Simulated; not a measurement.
# C₃H₉FSi: one molecule under many settings, part 2 of 2

Gaussian basis; the settings change from run to run.

### 6 MP2/def2-TZVPD

This run has unrestricted orbitals, atoms shaken by 0.15 Å.

Input file in.yaml:

```yaml
crystal:
  periodic: [false, false, false]
  atoms:
    - {symbol: C, position_ang: [-1.771530, 0.777732, 0.786577]}
    - {symbol: C, position_ang: [-0.498391, 0.657716, 0.165584]}
    - {symbol: F, position_ang: [0.416866, 0.826947, 1.350077]}
    - {symbol: C, position_ang: [-0.143563, -0.633133, -0.168484]}
    - {symbol: Si, position_ang: [1.923576, -0.778395, -0.664701]}
    - {symbol: H, position_ang: [-2.685788, 0.458224, -0.148769]}
    - {symbol: H, position_ang: [-1.831888, 0.166293, 1.806830]}
    - {symbol: H, position_ang: [-2.104272, 1.862299, 0.947947]}
    - {symbol: H, position_ang: [-0.209687, 1.535302, -0.488560]}
    - {symbol: H, position_ang: [-0.051120, -1.304064, 0.499156]}
    - {symbol: H, position_ang: [-0.889746, -0.795985, -1.458085]}
    - {symbol: H, position_ang: [1.926914, 0.299863, -1.566215]}
    - {symbol: H, position_ang: [2.705184, -0.826948, 0.635745]}
    - {symbol: H, position_ang: [2.240014, -2.147154, -1.504135]}
basis:
  gaussian: {orbitals: def2-TZVPD}
magnetization: {spin_polarized: true, initial_magnetization: 0}
hamiltonian: {xc: {name: HF}}
correlation: {method: mp2}
```

The run is started by

```bash
$ dft run in.yaml --threads 4 --pin off --events-out ev --progress --plain --max-ram 10444MiB
```

Log:

```text
Functional definition: HF
  name "HF"
  cite "Fock, Z. Phys. 61, 126 (1930) doi:10.1007/BF01340294"
  parent pbe
  exchange = exact_x
  correlation = 0
1908 factors; integrals over basis functions are off by at most 1.0e-3 eV
mean field evaluation 1: about -13794.8099 eV, gradient 2.8e1 eV
mean field evaluation 2: about -13794.8123 eV, gradient 2.8e1 eV
mean field evaluation 4: about -13799.3676 eV, gradient 3.3e0 eV
mean field evaluation 8: about -13799.4589 eV, gradient 6.6e-4 eV
mean field -13799.45890205 eV, -507.1207610413 hartree, gradient 1.8e-6 eV, S^2 0.000000; 0 other end points of the search recorded, 0 dependent functions left out
9 core orbitals not correlated: weight in the atoms' cores, before any rotation towards them, 1.000 or more for the frozen orbitals, at most 0.000 for the correlated occupied ones
reference -13799.45890205 eV, -507.1207610413 hartree; 16, 16 occupied and 250, 250 virtual orbitals, 1908 factors
second order -24.59128652 eV of doubles, -0.00000000 eV of singles
Total energy: -13824.05018857 eV, -508.0244741524 hartree
```

Run time: 9 s. Hardware: 4 threads of Intel Xeon at 2.80GHz, shared host; peak memory 1.1 GiB.

⟨S²⟩ 0.000.

### 7 revPBE/def2-TZVP

Options: a point charge of -1.00 e beside it, D3(BJ) with three-body dispersion, relativity set to scalar.

Input file in.yaml:

```yaml
crystal:
  periodic: [false, false, false]
  atoms:
    - {symbol: C, position_ang: [-1.752711, 0.814021, 0.758206]}
    - {symbol: C, position_ang: [-0.353635, 0.712517, 0.205788]}
    - {symbol: F, position_ang: [0.538280, 1.088902, 1.215051]}
    - {symbol: C, position_ang: [0.024213, -0.671364, -0.278215]}
    - {symbol: Si, position_ang: [1.848628, -0.855854, -0.713813]}
    - {symbol: H, position_ang: [-2.482145, 0.563852, -0.015386]}
    - {symbol: H, position_ang: [-1.880836, 0.120269, 1.592247]}
    - {symbol: H, position_ang: [-1.955143, 1.826995, 1.110433]}
    - {symbol: H, position_ang: [-0.213118, 1.439170, -0.603401]}
    - {symbol: H, position_ang: [-0.240237, -1.415606, 0.481264]}
    - {symbol: H, position_ang: [-0.566459, -0.907856, -1.169548]}
    - {symbol: H, position_ang: [2.269594, 0.267121, -1.595286]}
    - {symbol: H, position_ang: [2.709593, -0.877728, 0.494147]}
    - {symbol: H, position_ang: [2.040974, -2.133539, -1.452689]}
basis:
  gaussian: {orbitals: def2-TZVP, point_charges: [{charge: -1.00, position_ang: [6.661, -0.562, -0.376]}]}
hamiltonian: {xc: {name: revPBE}, dispersion: d3bjatm, pseudopotentials: {relativity: scalar}}
```

The command is unchanged.

Log:

```text
Functional definition: revPBE
  name "revPBE"
  cite "Zhang & Yang, Phys. Rev. Lett. 80, 890 (1998) doi:10.1103/PhysRevLett.80.890"
  cite "Perdew, Burke & Ernzerhof, Phys. Rev. Lett. 77, 3865 (1996) doi:10.1103/PhysRevLett.77.3865"
  parameter kappa = 1.245
  parameter beta = 0.06672455060314922
  exchange = pbe_x(kappa = kappa, mu = beta*pi^2/3)
  correlation = pbe_c(beta = beta)
1344 factors; their error is unknown
mean field evaluation 1: about -13856.6920 eV, gradient 7.4e1 eV
mean field evaluation 2: about -13836.3825 eV, gradient 1.1e2 eV
mean field evaluation 4: about -13869.4469 eV, gradient 1.0e1 eV
mean field evaluation 8: about -13869.6140 eV, gradient 2.1e-1 eV
mean field evaluation 16: about -13869.5729 eV, gradient 1.0e-4 eV
mean field -13869.57288898 eV, -509.6974025360 hartree, gradient 3.0e-5 eV, S^2 0.000000; 0 other end points of the search recorded, 0 dependent functions left out
reference -13869.57295030 eV, -509.6974047894 hartree; 25, 25 occupied and 190, 190 virtual orbitals, 1344 factors
Total energy: -13870.28678997 eV, -509.7236379134 hartree
Relativity: scalar
```

Run time: 1.9 s. Hardware: 4 threads of Intel Xeon at 2.80GHz, shared host.

### 8 B2PLYP/aug-pcseg-2

Options: the search for lower states set to full.

in.yaml, as its differences from that of step 7:

```diff
@@ -18,3 +18,5 @@
 basis:
-  gaussian: {orbitals: def2-TZVP, point_charges: [{charge: -1.00, position_ang: [6.661, -0.562, -0.376]}]}
-hamiltonian: {xc: {name: revPBE}, dispersion: d3bjatm, pseudopotentials: {relativity: scalar}}
+  gaussian: {orbitals: aug-pcseg-2}
+hamiltonian: {xc: {name: B2PLYP}}
+scf: {lower_state_search: full}
+output: {forces: true}
```

Same command.

Log, cut to the lines that bear on the results:

```text
Functional definition: B2PLYP
  name "B2PLYP"
  cite "Grimme, J. Chem. Phys. 124, 034108 (2006) doi:10.1063/1.2148954"
  cite "Becke, Phys. Rev. A 38, 3098 (1988) doi:10.1103/PhysRevA.38.3098"
  cite "Lee, Yang & Parr, Phys. Rev. B 37, 785 (1988) doi:10.1103/PhysRevB.37.785"
[...]
2659 factors; integrals over basis functions are off by at most 9.4e-4 eV
[...]
mean field -13839.26402566 eV, -508.5835723529 hartree, gradient 3.6e-6 eV, S^2 0.000000; 0 other end points of the search recorded, 0 dependent functions left out
9 core orbitals not correlated: weight in the atoms' cores, before any rotation towards them, 1.000 or more for the frozen orbitals, at most 0.000 for the correlated occupied ones
reference -13839.26425150 eV, -508.5835806524 hartree; 16, 16 occupied and 416, 416 virtual orbitals, 2659 factors
second order -29.43964967 eV of doubles, -0.00000000 eV of singles
[...]
Atom 4 at     1.848628    -0.855854    -0.713813 Å, force     0.253454    -0.053535    -0.069730 eV/Å
Atom 5 at    -2.482145     0.563852    -0.015386 Å, force     0.078847     0.030337     0.083020 eV/Å
Atom 6 at    -1.880836     0.120269     1.592247 Å, force     0.013353     0.079959    -0.092669 eV/Å
Atom 7 at    -1.955143     1.826995     1.110433 Å, force     0.016673    -0.111321    -0.035019 eV/Å
Atom 8 at    -0.213118     1.439170    -0.603401 Å, force    -0.016160    -0.090996     0.118721 eV/Å
Atom 9 at    -0.240237    -1.415606     0.481264 Å, force     0.013905     0.078755    -0.074218 eV/Å
Atom 10 at    -0.566459    -0.907856    -1.169548 Å, force     0.044869     0.028038     0.092728 eV/Å
Atom 11 at     2.269594     0.267121    -1.595286 Å, force    -0.049114    -0.112243     0.092443 eV/Å
Atom 12 at     2.709593    -0.877728     0.494147 Å, force    -0.097852     0.004103    -0.128581 eV/Å
Atom 13 at     2.040974    -2.133539    -1.452689 Å, force    -0.023955     0.131253     0.075695 eV/Å
Dipole moment:    -0.388662    -0.096167    -0.210914 e Å
```

Wall time 60 s (4 threads of Intel Xeon at 2.80GHz, shared host); peak memory 3 GiB.

Largest force 0.461 eV/Å, dipole 2.17 D.

### 9 r2SCAN/6-31++G**

This run has rVV10 dispersion.

in.yaml, as its differences from that of step 8:

```diff
@@ -18,5 +18,4 @@
 basis:
-  gaussian: {orbitals: aug-pcseg-2}
-hamiltonian: {xc: {name: B2PLYP}}
-scf: {lower_state_search: full}
+  gaussian: {orbitals: "6-31++G**"}
+hamiltonian: {xc: {name: r2SCAN}, dispersion: rvv10}
 output: {forces: true}
```

Launched as before.

Log, cut to the lines that bear on the results:

```text
Functional definition: r2SCAN+rVV10
  name "r2SCAN+rVV10"
  cite "Furness, Kaplan, Ning, Perdew & Sun, J. Phys. Chem. Lett. 11, 8208 (2020) doi:10.1021/acs.jpclett.0c02405"
  cite "Furness, Kaplan, Ning, Perdew & Sun, J. Phys. Chem. Lett. 11, 9248 (2020) doi:10.1021/acs.jpclett.0c03077"
  cite "Vydrov & Van Voorhis, J. Chem. Phys. 133, 244103 (2010) doi:10.1063/1.3521275"
  cite "Sabatini, Gorni & de Gironcoli, Phys. Rev. B 87, 041108(R) (2013) doi:10.1103/PhysRevB.87.041108"
  cite "Ning et al., Phys. Rev. B 106, 075422 (2022) doi:10.1103/PhysRevB.106.075422"
  parent "r2scan"
[...]
1531 factors; their error is unknown
[...]
mean field -13846.35153412 eV, -508.8440334849 hartree, gradient 1.6e-5 eV, S^2 0.000000; 0 other end points of the search recorded, 0 dependent functions left out
[...]
Atom 4 at     1.848628    -0.855854    -0.713813 Å, force     0.170909    -0.016829    -0.020493 eV/Å
Atom 5 at    -2.482145     0.563852    -0.015386 Å, force    -0.073911    -0.024065    -0.074994 eV/Å
Atom 6 at    -1.880836     0.120269     1.592247 Å, force    -0.010901    -0.065219     0.083299 eV/Å
Atom 7 at    -1.955143     1.826995     1.110433 Å, force    -0.020695     0.095373     0.039305 eV/Å
Atom 8 at    -0.213118     1.439170    -0.603401 Å, force     0.028806     0.095843    -0.091520 eV/Å
Atom 9 at    -0.240237    -1.415606     0.481264 Å, force    -0.043598    -0.081612     0.092268 eV/Å
Atom 10 at    -0.566459    -0.907856    -1.169548 Å, force    -0.082576    -0.025191    -0.091893 eV/Å
Atom 11 at     2.269594     0.267121    -1.595286 Å, force     0.003481     0.021292    -0.013821 eV/Å
Atom 12 at     2.709593    -0.877728     0.494147 Å, force     0.009144     0.002353     0.016638 eV/Å
Atom 13 at     2.040974    -2.133539    -1.452689 Å, force     0.003444    -0.019600    -0.015019 eV/Å
Dipole moment:    -0.399274    -0.104386    -0.217034 e Å
```

Run time: 4.5 s. Hardware: 4 threads of Intel Xeon at 2.80GHz, shared host.

Largest force 0.677 eV/Å, dipole 2.24 D.

### 10 All runs side by side

```csv
level,charge,multiplicity,geometry,functions,energy (eV),time
B2GP-PLYP/pcseg-2,1,2,relaxed,280,-13833.755,46 s
revPBE/aug-cc-pVDZ,-1,2,shaken,200,-13843.386,27 s
B3LYP5/def2-TZVPP,-1,2,relaxed,292,-13848.971,68 s
CAM-B3LYP/6-31++G**,0,1,relaxed,153,-13850.025,3 s
MP2/def2-TZVPD,0,1,shaken,275,-13824.050,9 s
revPBE/def2-TZVP,0,1,"relaxed, point charge",215,-13870.287,1.9 s
B2PLYP/aug-pcseg-2,0,1,relaxed,441,-13847.213,60 s
r2SCAN/6-31++G**,0,1,relaxed,153,-13846.352,4.5 s
```

### 11 Results

The summary covers parts 1 to 2.

| quantity | value |
| --- | --- |
| runs | 8 |
| quickest | revPBE/def2-TZVP, 1.9 s |
| slowest | B3LYP5/def2-TZVPP, 68 s |
| spread of total energies, same state and geometry | 3.7 eV |
| dipole, same state and geometry | 2.17 to 2.29 D |

**Reading.** Run time spans a factor of 36, from revPBE/def2-TZVP to B3LYP5/def2-TZVPP. The jobs differ in tasks and options as well as level. At the PBE0-D4/def2-TZVP geometry and in the same state, the sound runs without point charges leave forces up to 0.68 eV/Å (r2SCAN/6-31++G**). At that geometry and state the dipole changes by 5 % between the lowest and highest value.
